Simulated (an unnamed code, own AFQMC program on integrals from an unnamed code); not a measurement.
# GeN (doublet): quantum Monte Carlo beside coupled cluster at distance Ge1–N2 = 1.370 Å, cc-pVDZ

How near does AFQMC come to the top of the ladder for GeN (doublet)?

The runs use the unnamed code, Gaussian basis, and an in-house AFQMC program on its integrals; all values are calculated; cc-pVDZ, frozen cores.

To be run: PBE (unrestricted); r2SCAN (unrestricted); PBE0 (unrestricted); B3LYP (unrestricted); wB97M-V (unrestricted); B2PLYP (unrestricted); CCSD(T) on UHF; CCSDT(Q) on UHF; Phaseless AFQMC, CISD trial on UHF; Phaseless AFQMC, single-determinant trial on UHF; Free-projection AFQMC, CISD trial on UHF.

8 further runs of the same task are left out: 2 for a known fault of the program, 6 that didn't finish.

## (1) The geometry

The geometry derives from a PBE0/def2-TZVP stationary point (not a proven minimum). One bond is set to the value named and the two fragments are kept rigid. No spin-orbit coupling is included. The filled d shell of Ge may be among the frozen orbitals whatever the setting's name suggests; the logs give the count.

2 atoms, charge 0, spin multiplicity 2.

Atoms are counted from 1 here; the program's logs count them from 0.

Bond lengths: Ge1–N2 1.370 Å.

## (2) PBE (unrestricted)

in.yaml

```yaml
crystal:
  periodic: [false, false, false]
  atoms:
    - {symbol: Ge, position_ang: [0.000000, 0.000000, 0.000000]}
    - {symbol: N, position_ang: [0.000000, 0.000000, 1.370000]}
basis:
  gaussian: {orbitals: cc-pVDZ}
magnetization: {spin_polarized: true, initial_magnetization: 1}
hamiltonian: {xc: {name: PBE}}
output: {orbitals: {seedname: orbitals}}
```

Run with:

```bash
$ dft run in.yaml --threads 1 --pin off --events-out ev --progress --plain --max-ram 1382MiB
```

Standard output:

```text
Functional definition: PBE
  name "PBE"
  cite "Perdew, Burke & Ernzerhof, Phys. Rev. Lett. 77, 3865 (1996) doi:10.1103/PhysRevLett.77.3865"
  parent pbe
  parameter kappa = 0.804
  parameter beta = 0.06672455060314922
  exchange = pbe_x(kappa = kappa, mu = beta*pi^2/3)
  correlation = pbe_c(beta = beta)
470 factors; integrals over basis functions are off by at most 7.1e-4 eV
mean field evaluation 1: about -57970.4589 eV, gradient 6.5e1 eV
mean field evaluation 2: about -57821.2172 eV, gradient 1.2e2 eV
mean field evaluation 4: about -57988.9967 eV, gradient 1.6e1 eV
mean field evaluation 8: about -57990.6773 eV, gradient 5.5e-2 eV
mean field evaluation 16: about -57990.6752 eV, gradient 9.9e-6 eV
mean field -57990.67516703 eV, -2131.1180048968 hartree, gradient 6.0e-6 eV, S^2 0.753813; 0 other end points of the search recorded, 0 dependent functions left out
reference -57990.67518963 eV, -2131.1180057274 hartree; 20, 19 occupied and 21, 22 virtual orbitals, 470 factors
Total energy: -57990.67518963 eV, -2131.1180057274 hartree
```

Wall time 1 s (1 thread of Arm Neoverse V1, shared host).

From the report: ⟨S²⟩ of the determinant 0.754 (pure doublet: 0.75).

## (3) r2SCAN (unrestricted)

in.yaml: that of step 2 with these lines changed.

```diff
@@ -8,3 +8,2 @@
 magnetization: {spin_polarized: true, initial_magnetization: 1}
-hamiltonian: {xc: {name: PBE}}
-output: {orbitals: {seedname: orbitals}}
+hamiltonian: {xc: {name: r2SCAN}}
```

The command is unchanged.

Standard output:

```text
Functional definition: r2SCAN
  name "r2SCAN"
  cite "Furness, Kaplan, Ning, Perdew & Sun, J. Phys. Chem. Lett. 11, 8208 (2020) doi:10.1021/acs.jpclett.0c02405"
  cite "Furness, Kaplan, Ning, Perdew & Sun, J. Phys. Chem. Lett. 11, 9248 (2020) doi:10.1021/acs.jpclett.0c03077"
  parent r2scan
  parameter k0 = 0.174
  parameter k1 = 0.065
  parameter a1 = 4.9479
  exchange = r2scan_x(k0 = k0, k1 = k1, a1 = a1)
  correlation = r2scan_c
470 factors; integrals over basis functions are off by at most 7.1e-4 eV
mean field evaluation 1: about -57982.5567 eV, gradient 5.9e1 eV
mean field evaluation 2: about -57862.4794 eV, gradient 1.2e2 eV
mean field evaluation 4: about -57999.0630 eV, gradient 1.1e1 eV
mean field evaluation 8: about -57999.7475 eV, gradient 1.1e-1 eV
mean field evaluation 16: about -57999.7496 eV, gradient 3.1e-5 eV
mean field -57999.74962658 eV, -2131.4514851343 hartree, gradient 3.0e-5 eV, S^2 0.760132; 0 other end points of the search recorded, 0 dependent functions left out
reference -57999.74963437 eV, -2131.4514854206 hartree; 20, 19 occupied and 21, 22 virtual orbitals, 470 factors
Total energy: -57999.74963437 eV, -2131.4514854206 hartree
```

It took 2.4 s on 1 thread of Arm Neoverse V1, shared host.

From the report: ⟨S²⟩ of the determinant 0.760 (pure doublet: 0.75).

## (4) PBE0 (unrestricted)

in.yaml: that of step 3 with these lines changed.

```diff
@@ -8,2 +8,3 @@
 magnetization: {spin_polarized: true, initial_magnetization: 1}
-hamiltonian: {xc: {name: r2SCAN}}
+hamiltonian: {xc: {name: PBE0}}
+output: {orbitals: {seedname: orbitals}}
```

Same command.

Standard output:

```text
Functional definition: PBE0
  name "PBE0"
  cite "Adamo & Barone, J. Chem. Phys. 110, 6158 (1999) doi:10.1063/1.478522"
  cite "Perdew, Burke & Ernzerhof, Phys. Rev. Lett. 77, 3865 (1996) doi:10.1103/PhysRevLett.77.3865"
  parent pbe
  parameter a = 0.25
  parameter kappa = 0.804
  parameter beta = 0.06672455060314922
  exchange = (1 - a)*pbe_x(kappa = kappa, mu = beta*pi^2/3) + a*exact_x
  correlation = pbe_c(beta = beta)
470 factors; integrals over basis functions are off by at most 7.1e-4 eV
mean field evaluation 1: about -57977.7099 eV, gradient 5.4e1 eV
mean field evaluation 2: about -57892.9456 eV, gradient 1.1e2 eV
mean field evaluation 4: about -57991.6759 eV, gradient 5.1e0 eV
mean field evaluation 8: about -57991.8804 eV, gradient 2.2e-1 eV
mean field evaluation 16: about -57991.8813 eV, gradient 7.6e-5 eV
mean field -57991.88134222 eV, -2131.1623310178 hartree, gradient 6.1e-5 eV, S^2 0.758966; 1 other end points of the search recorded, 0 dependent functions left out
reference -57991.88135939 eV, -2131.1623316484 hartree; 20, 19 occupied and 21, 22 virtual orbitals, 470 factors
Total energy: -57991.88135939 eV, -2131.1623316484 hartree
```

It took 1.4 s on 1 thread of Arm Neoverse V1, shared host.

From the report: ⟨S²⟩ of the determinant 0.759 (pure doublet: 0.75).

## (5) B3LYP (unrestricted)

in.yaml: that of step 4 with these lines changed.

```diff
@@ -8,3 +8,2 @@
 magnetization: {spin_polarized: true, initial_magnetization: 1}
-hamiltonian: {xc: {name: PBE0}}
-output: {orbitals: {seedname: orbitals}}
+hamiltonian: {xc: {name: B3LYP}}
```

Launched as before.

Standard output:

```text
Functional definition: B3LYP
  name "B3LYP"
  cite "Stephens, Devlin, Chabalowski & Frisch, J. Phys. Chem. 98, 11623 (1994) doi:10.1021/j100096a001"
  cite "Becke, Phys. Rev. A 38, 3098 (1988) doi:10.1103/PhysRevA.38.3098"
  cite "Lee, Yang & Parr, Phys. Rev. B 37, 785 (1988) doi:10.1103/PhysRevB.37.785"
  cite "Vosko, Wilk & Nusair, Can. J. Phys. 58, 1200 (1980) doi:10.1139/p80-159"
  parameter a0 = 0.2
  parameter ax = 0.72
  parameter ac = 0.81
  exchange = (1 - a0 - ax)*slater_x + ax*b88_x + a0*exact_x
  correlation = (1 - ac)*vwn_rpa_c + ac*lyp_c
470 factors; integrals over basis functions are off by at most 7.1e-4 eV
mean field evaluation 1: about -57985.8196 eV, gradient 5.8e1 eV
mean field evaluation 2: about -57880.1241 eV, gradient 1.2e2 eV
mean field evaluation 4: about -58001.6735 eV, gradient 7.2e0 eV
mean field evaluation 8: about -58001.9971 eV, gradient 2.5e-1 eV
mean field evaluation 16: about -58002.0167 eV, gradient 1.1e-4 eV
mean field -58002.01673696 eV, -2131.5347999042 hartree, gradient 2.1e-5 eV, S^2 0.757169; 1 other end points of the search recorded, 0 dependent functions left out
reference -58002.01689230 eV, -2131.5348056128 hartree; 20, 19 occupied and 21, 22 virtual orbitals, 470 factors
Total energy: -58002.01689230 eV, -2131.5348056128 hartree
```

It took 1.8 s on 1 thread of Arm Neoverse V1, shared host.

From the report: ⟨S²⟩ of the determinant 0.757 (pure doublet: 0.75).

## (6) wB97M-V (unrestricted)

in.yaml: that of step 5 with these lines changed.

```diff
@@ -8,2 +8,3 @@
 magnetization: {spin_polarized: true, initial_magnetization: 1}
-hamiltonian: {xc: {name: B3LYP}}
+hamiltonian: {xc: {name: wB97M-V}}
+output: {orbitals: {seedname: orbitals}}
```

Same command.

Standard output:

```text
Functional definition: wB97M-V
  name "wB97M-V"
  cite "Mardirossian & Head-Gordon, J. Chem. Phys. 144, 214110 (2016) doi:10.1063/1.4952647"
  cite "Becke, J. Chem. Phys. 107, 8554 (1997) doi:10.1063/1.475007"
  cite "Vydrov & Van Voorhis, J. Chem. Phys. 133, 244103 (2010) doi:10.1063/1.3521275"
  # Of w^i u^j: cxij and so on, Table III.
  parameter omega = 0.3/bohr
  parameter cx = 0.15
  parameter cx01 = 1.007
  parameter cx10 = 0.259
  parameter css00 = 0.443
  parameter css04 = -1.437
  parameter css10 = -4.535
  parameter css20 = -3.390
  parameter css43 = 4.278
  parameter cos00 = 1.000
  parameter cos10 = 1.358
  parameter cos20 = 2.924
  parameter cos21 = -8.812
  parameter cos60 = -1.390
  parameter cos61 = 9.142
  parameter b = 6.0
  parameter c = 0.01
  gx(w, u) = 1 - cx + cx01*u + cx10*w
  gss(w, u) = css00 + css04*u^4 + css10*w + css20*w^2 + css43*w^4*u^3
  gos(w, u) = cos00 + cos10*w + (cos20 + cos21*u)*w^2 + (cos60 + cos61*u)*w^6
  exchange = spin_sum(e_x_unif_sr(omega)*gx(b97_w, b97_u_x)) + cx*exact_x_sr(omega) + exact_x_lr(omega)
  correlation = spin_sum(e_c_pw_mod_same_spin*gss(b97_w, b97_u_same))
      + integral(e_c_pw_mod_opposite_spin*gos(b97_w_opposite, b97_u_opposite)) + vv10(b, c)
470 factors; integrals over basis functions are off by at most 7.1e-4 eV
112 factors; integrals over basis functions are off by at most 3.8e-6 eV
mean field evaluation 1: about -57987.6869 eV, gradient 4.5e1 eV
mean field evaluation 2: about -57962.7735 eV, gradient 7.9e1 eV
mean field evaluation 4: about -57997.2025 eV, gradient 1.4e0 eV
mean field evaluation 8: about -57997.2717 eV, gradient 1.4e-1 eV
mean field evaluation 16: about -57997.2725 eV, gradient 2.5e-4 eV
mean field -57997.27252813 eV, -2131.3604534454 hartree, gradient 4.0e-5 eV, S^2 0.761119; 1 other end points of the search recorded, 0 dependent functions left out
reference -57997.27255518 eV, -2131.3604544395 hartree; 20, 19 occupied and 21, 22 virtual orbitals, 470 factors
Total energy: -57997.27255518 eV, -2131.3604544395 hartree
```

Run time: 5.5 s. Hardware: 1 thread of Arm Neoverse V1, shared host.

From the report: ⟨S²⟩ of the determinant 0.761 (pure doublet: 0.75).

## (7) B2PLYP (unrestricted)

in.yaml: that of step 6 with these lines changed.

```diff
@@ -8,3 +8,3 @@
 magnetization: {spin_polarized: true, initial_magnetization: 1}
-hamiltonian: {xc: {name: wB97M-V}}
-output: {orbitals: {seedname: orbitals}}
+hamiltonian: {xc: {name: B2PLYP}}
+correlation: {electrons: outside_noble_gas}
```

Launched as before.

Standard output:

```text
Functional definition: B2PLYP
  name "B2PLYP"
  cite "Grimme, J. Chem. Phys. 124, 034108 (2006) doi:10.1063/1.2148954"
  cite "Becke, Phys. Rev. A 38, 3098 (1988) doi:10.1103/PhysRevA.38.3098"
  cite "Lee, Yang & Parr, Phys. Rev. B 37, 785 (1988) doi:10.1103/PhysRevB.37.785"
  parameter a = 0.53
  parameter c = 0.27
  exchange = (1 - a)*b88_x + a*exact_x
  correlation = (1 - c)*lyp_c + c*(mp2_os + mp2_ss)
470 factors; integrals over basis functions are off by at most 7.1e-4 eV
mean field evaluation 1: about -57975.8093 eV, gradient 4.5e1 eV
mean field evaluation 2: about -57975.9039 eV, gradient 4.5e1 eV
mean field evaluation 4: about -57985.6101 eV, gradient 4.9e0 eV
mean field evaluation 8: about -57985.9996 eV, gradient 5.9e-1 eV
mean field evaluation 16: about -57986.0127 eV, gradient 4.5e-4 eV
mean field evaluation 32: about -57976.5720 eV, gradient 1.1e1 eV
mean field evaluation 64: about -57979.0337 eV, gradient 7.8e0 eV
mean field -57986.01268394 eV, -2130.9466618038 hartree, gradient 5.4e-6 eV, S^2 0.770749; 4 other end points of the search recorded, 0 dependent functions left out
15 core orbitals not correlated: weight in the atoms' cores, before any rotation towards them, 0.958 or more for the frozen orbitals, at most 0.036 for the correlated occupied ones
reference -57986.01278278 eV, -2130.9466654360 hartree; 5, 4 occupied and 21, 22 virtual orbitals, 470 factors
second order -7.69486856 eV of doubles, -0.00000000 eV of singles
Total energy: -57988.09039729 eV, -2131.0230163611 hartree
```

Run time: 3.8 s. Hardware: 1 thread of Arm Neoverse V1, shared host.

From the report: ⟨S²⟩ of the determinant 0.771 (pure doublet: 0.75).

## (8) CCSD(T) on UHF

in.yaml: that of step 7 with these lines changed.

```diff
@@ -8,3 +8,2 @@
 magnetization: {spin_polarized: true, initial_magnetization: 1}
-hamiltonian: {xc: {name: B2PLYP}}
-correlation: {electrons: outside_noble_gas}
+correlation: {method: ccsd_t, electrons: outside_noble_gas, hamiltonian_folder: ham}
```

Same command.

Standard output:

```text
Functional definition: HF
  name "HF"
  cite "Fock, Z. Phys. 61, 126 (1930) doi:10.1007/BF01340294"
  parent pbe
  exchange = exact_x
  correlation = 0
470 factors; integrals over basis functions are off by at most 7.1e-4 eV
mean field evaluation 1: about -57942.4383 eV, gradient 3.1e1 eV
mean field evaluation 2: about -57942.4449 eV, gradient 3.1e1 eV
mean field evaluation 4: about -57947.6978 eV, gradient 2.9e0 eV
mean field evaluation 8: about -57948.1567 eV, gradient 3.9e-1 eV
mean field evaluation 16: about -57940.4061 eV, gradient 3.9e1 eV
mean field evaluation 32: about -57947.1854 eV, gradient 1.2e0 eV
mean field evaluation 64: about -57947.2006 eV, gradient 1.5e-3 eV
mean field evaluation 96: about -57947.2005 eV, gradient 1.4e-2 eV
mean field evaluation 128: about -57942.9561 eV, gradient 8.8e-4 eV
mean field evaluation 160: about -57942.1270 eV, gradient 6.3e-1 eV
mean field evaluation 192: about -57943.1658 eV, gradient 2.0e-1 eV
mean field evaluation 224: about -57942.9944 eV, gradient 4.4e-1 eV
mean field evaluation 256: about -57942.5391 eV, gradient 6.0e-1 eV
mean field evaluation 288: about -57943.0098 eV, gradient 9.9e0 eV
mean field evaluation 320: about -57940.3015 eV, gradient 2.2e-2 eV
mean field evaluation 352: about -57940.2686 eV, gradient 4.7e0 eV
mean field evaluation 384: about -57939.8989 eV, gradient 2.1e-1 eV
mean field evaluation 416: about -57939.8359 eV, gradient 1.6e-2 eV
mean field evaluation 448: about -57947.1519 eV, gradient 7.7e-1 eV
mean field -57948.16562782 eV, -2129.5558081448 hartree, gradient 6.7e-6 eV, S^2 0.835037; 5 other end points of the search recorded, 0 dependent functions left out
determinant -57948.16562782 eV, -2129.5558081448 hartree, with singles and doubles -57954.35337277 eV, -2129.7832035777 hartree
determinant -57947.20056129 eV, -2129.5203426043 hartree, with singles and doubles -57952.85263672 eV, -2129.7280525452 hartree
15 core orbitals not correlated: weight in the atoms' cores, before any rotation towards them, 0.962 or more for the frozen orbitals, at most 0.032 for the correlated occupied ones
reference -57948.16562782 eV, -2129.5558081448 hartree; 5, 4 occupied and 21, 22 virtual orbitals, 470 factors
second order -5.48494156 eV of doubles, -0.00000000 eV of singles
cycle   1  -6.18596948 eV  change    1.8e-3 eV  update   3.6e-3
cycle   2  -6.18812902 eV  change   -2.2e-3 eV  update   2.2e-3
cycle   3  -6.18802840 eV  change    1.0e-4 eV  update   1.5e-3
cycle   4  -6.18968339 eV  change   -1.7e-3 eV  update   6.7e-4
cycle   5  -6.19094708 eV  change   -1.3e-3 eV  update   2.1e-4
cycle   6  -6.19116211 eV  change   -2.2e-4 eV  update   1.0e-4
cycle   7  -6.19121888 eV  change   -5.7e-5 eV  update   4.8e-5
cycle   8  -6.19126186 eV  change   -4.3e-5 eV  update   1.6e-5
cycle   9  -6.19128224 eV  change   -2.0e-5 eV  update   7.2e-6
cycle  10  -6.19129294 eV  change   -1.1e-5 eV  update   2.9e-6
perturbative correction -0.26287233 eV, -0.0096603800 hartree
Total energy: -57954.61979309 eV, -2129.7929943437 hartree
```

Run time: 3.7 s. Hardware: 1 thread of Arm Neoverse V1, shared host.

From the report: ⟨S²⟩ of the determinant 0.835 (pure doublet: 0.75); correlation -6.4542 eV; T1 0.064; largest double amplitude 0.08.

This run also writes the integrals to the folder ham.

## (9) CCSDT(Q) on UHF

in.yaml: that of step 8 with these lines changed.

```diff
@@ -8,2 +8,2 @@
 magnetization: {spin_polarized: true, initial_magnetization: 1}
-correlation: {method: ccsd_t, electrons: outside_noble_gas, hamiltonian_folder: ham}
+correlation: {method: ccsdt_q, electrons: outside_noble_gas}
```

Same command.

Standard output:

```text
Functional definition: HF
  name "HF"
  cite "Fock, Z. Phys. 61, 126 (1930) doi:10.1007/BF01340294"
  parent pbe
  exchange = exact_x
  correlation = 0
782 factors; integrals over basis functions are off by at most 1.1e-7 eV
mean field evaluation 1: about -57942.4387 eV, gradient 3.1e1 eV
mean field evaluation 2: about -57942.4454 eV, gradient 3.1e1 eV
mean field evaluation 4: about -57947.6979 eV, gradient 2.9e0 eV
mean field evaluation 8: about -57948.1569 eV, gradient 3.9e-1 eV
mean field evaluation 16: about -57940.4069 eV, gradient 3.9e1 eV
mean field evaluation 32: about -57947.1854 eV, gradient 1.2e0 eV
mean field evaluation 64: about -57944.5660 eV, gradient 1.4e1 eV
mean field evaluation 96: about -57947.2006 eV, gradient 6.6e-4 eV
mean field evaluation 128: about -57942.1338 eV, gradient 2.8e-2 eV
mean field evaluation 160: about -57943.0700 eV, gradient 1.1e0 eV
mean field evaluation 192: about -57943.0002 eV, gradient 6.6e-2 eV
mean field evaluation 224: about -57942.5670 eV, gradient 1.6e-3 eV
mean field evaluation 256: about -57940.8073 eV, gradient 6.5e0 eV
mean field evaluation 288: about -57941.9995 eV, gradient 9.6e0 eV
mean field evaluation 320: about -57939.9020 eV, gradient 5.9e-1 eV
mean field evaluation 352: about -57940.4453 eV, gradient 3.7e0 eV
mean field evaluation 384: about -57948.1649 eV, gradient 1.2e-1 eV
mean field -57948.16572324 eV, -2129.5558116517 hartree, gradient 5.5e-6 eV, S^2 0.835036; 5 other end points of the search recorded, 0 dependent functions left out
determinant -57948.16572324 eV, -2129.5558116517 hartree, with singles and doubles -57954.35346864 eV, -2129.7832071008 hartree
determinant -57947.20064037 eV, -2129.5203455103 hartree, with singles and doubles -57952.85272019 eV, -2129.7280556124 hartree
15 core orbitals not correlated: weight in the atoms' cores, before any rotation towards them, 0.962 or more for the frozen orbitals, at most 0.032 for the correlated occupied ones
reference -57948.16572324 eV, -2129.5558116517 hartree; 5, 4 occupied and 21, 22 virtual orbitals, 782 factors
second order -5.48494511 eV of doubles, -0.00000000 eV of singles
cycle   1  -5.65697259 eV  change   -1.7e-1 eV  update   1.2e-1
cycle   2  -6.05480979 eV  change   -4.0e-1 eV  update   6.0e-2
cycle   3  -6.39820762 eV  change   -3.4e-1 eV  update   4.5e-2
cycle   4  -6.43315583 eV  change   -3.5e-2 eV  update   2.7e-2
cycle   5  -6.46492489 eV  change   -3.2e-2 eV  update   1.8e-2
cycle   6  -6.49582655 eV  change   -3.1e-2 eV  update   7.1e-3
cycle   7  -6.49237872 eV  change    3.4e-3 eV  update   2.9e-3
cycle   8  -6.49488673 eV  change   -2.5e-3 eV  update   1.4e-3
cycle   9  -6.49565530 eV  change   -7.7e-4 eV  update   7.2e-4
cycle  10  -6.49524257 eV  change    4.1e-4 eV  update   4.1e-4
cycle  11  -6.49573481 eV  change   -4.9e-4 eV  update   2.5e-4
cycle  12  -6.49558411 eV  change    1.5e-4 eV  update   1.2e-4
cycle  13  -6.49554537 eV  change    3.9e-5 eV  update   6.1e-5
cycle  14  -6.49558290 eV  change   -3.8e-5 eV  update   3.1e-5
cycle  15  -6.49555242 eV  change    3.0e-5 eV  update   1.6e-5
cycle  16  -6.49555173 eV  change    6.9e-7 eV  update   9.2e-6
cycle  17  -6.49554646 eV  change    5.3e-6 eV  update   5.2e-6
cycle  18  -6.49554224 eV  change    4.2e-6 eV  update   2.5e-6
cycle  19  -6.49554267 eV  change   -4.3e-7 eV  update   1.0e-6
perturbative correction -0.04261993 eV, -0.0015662536 hartree
Total energy: -57954.70388585 eV, -2129.7960846957 hartree
```

Run time: 10 s. Hardware: 1 thread of Arm Neoverse V1, shared host.

From the report: ⟨S²⟩ of the determinant 0.835 (pure doublet: 0.75); correlation -6.5382 eV; T1 0.067; largest double amplitude 0.10.

[end of part 1 of 2]
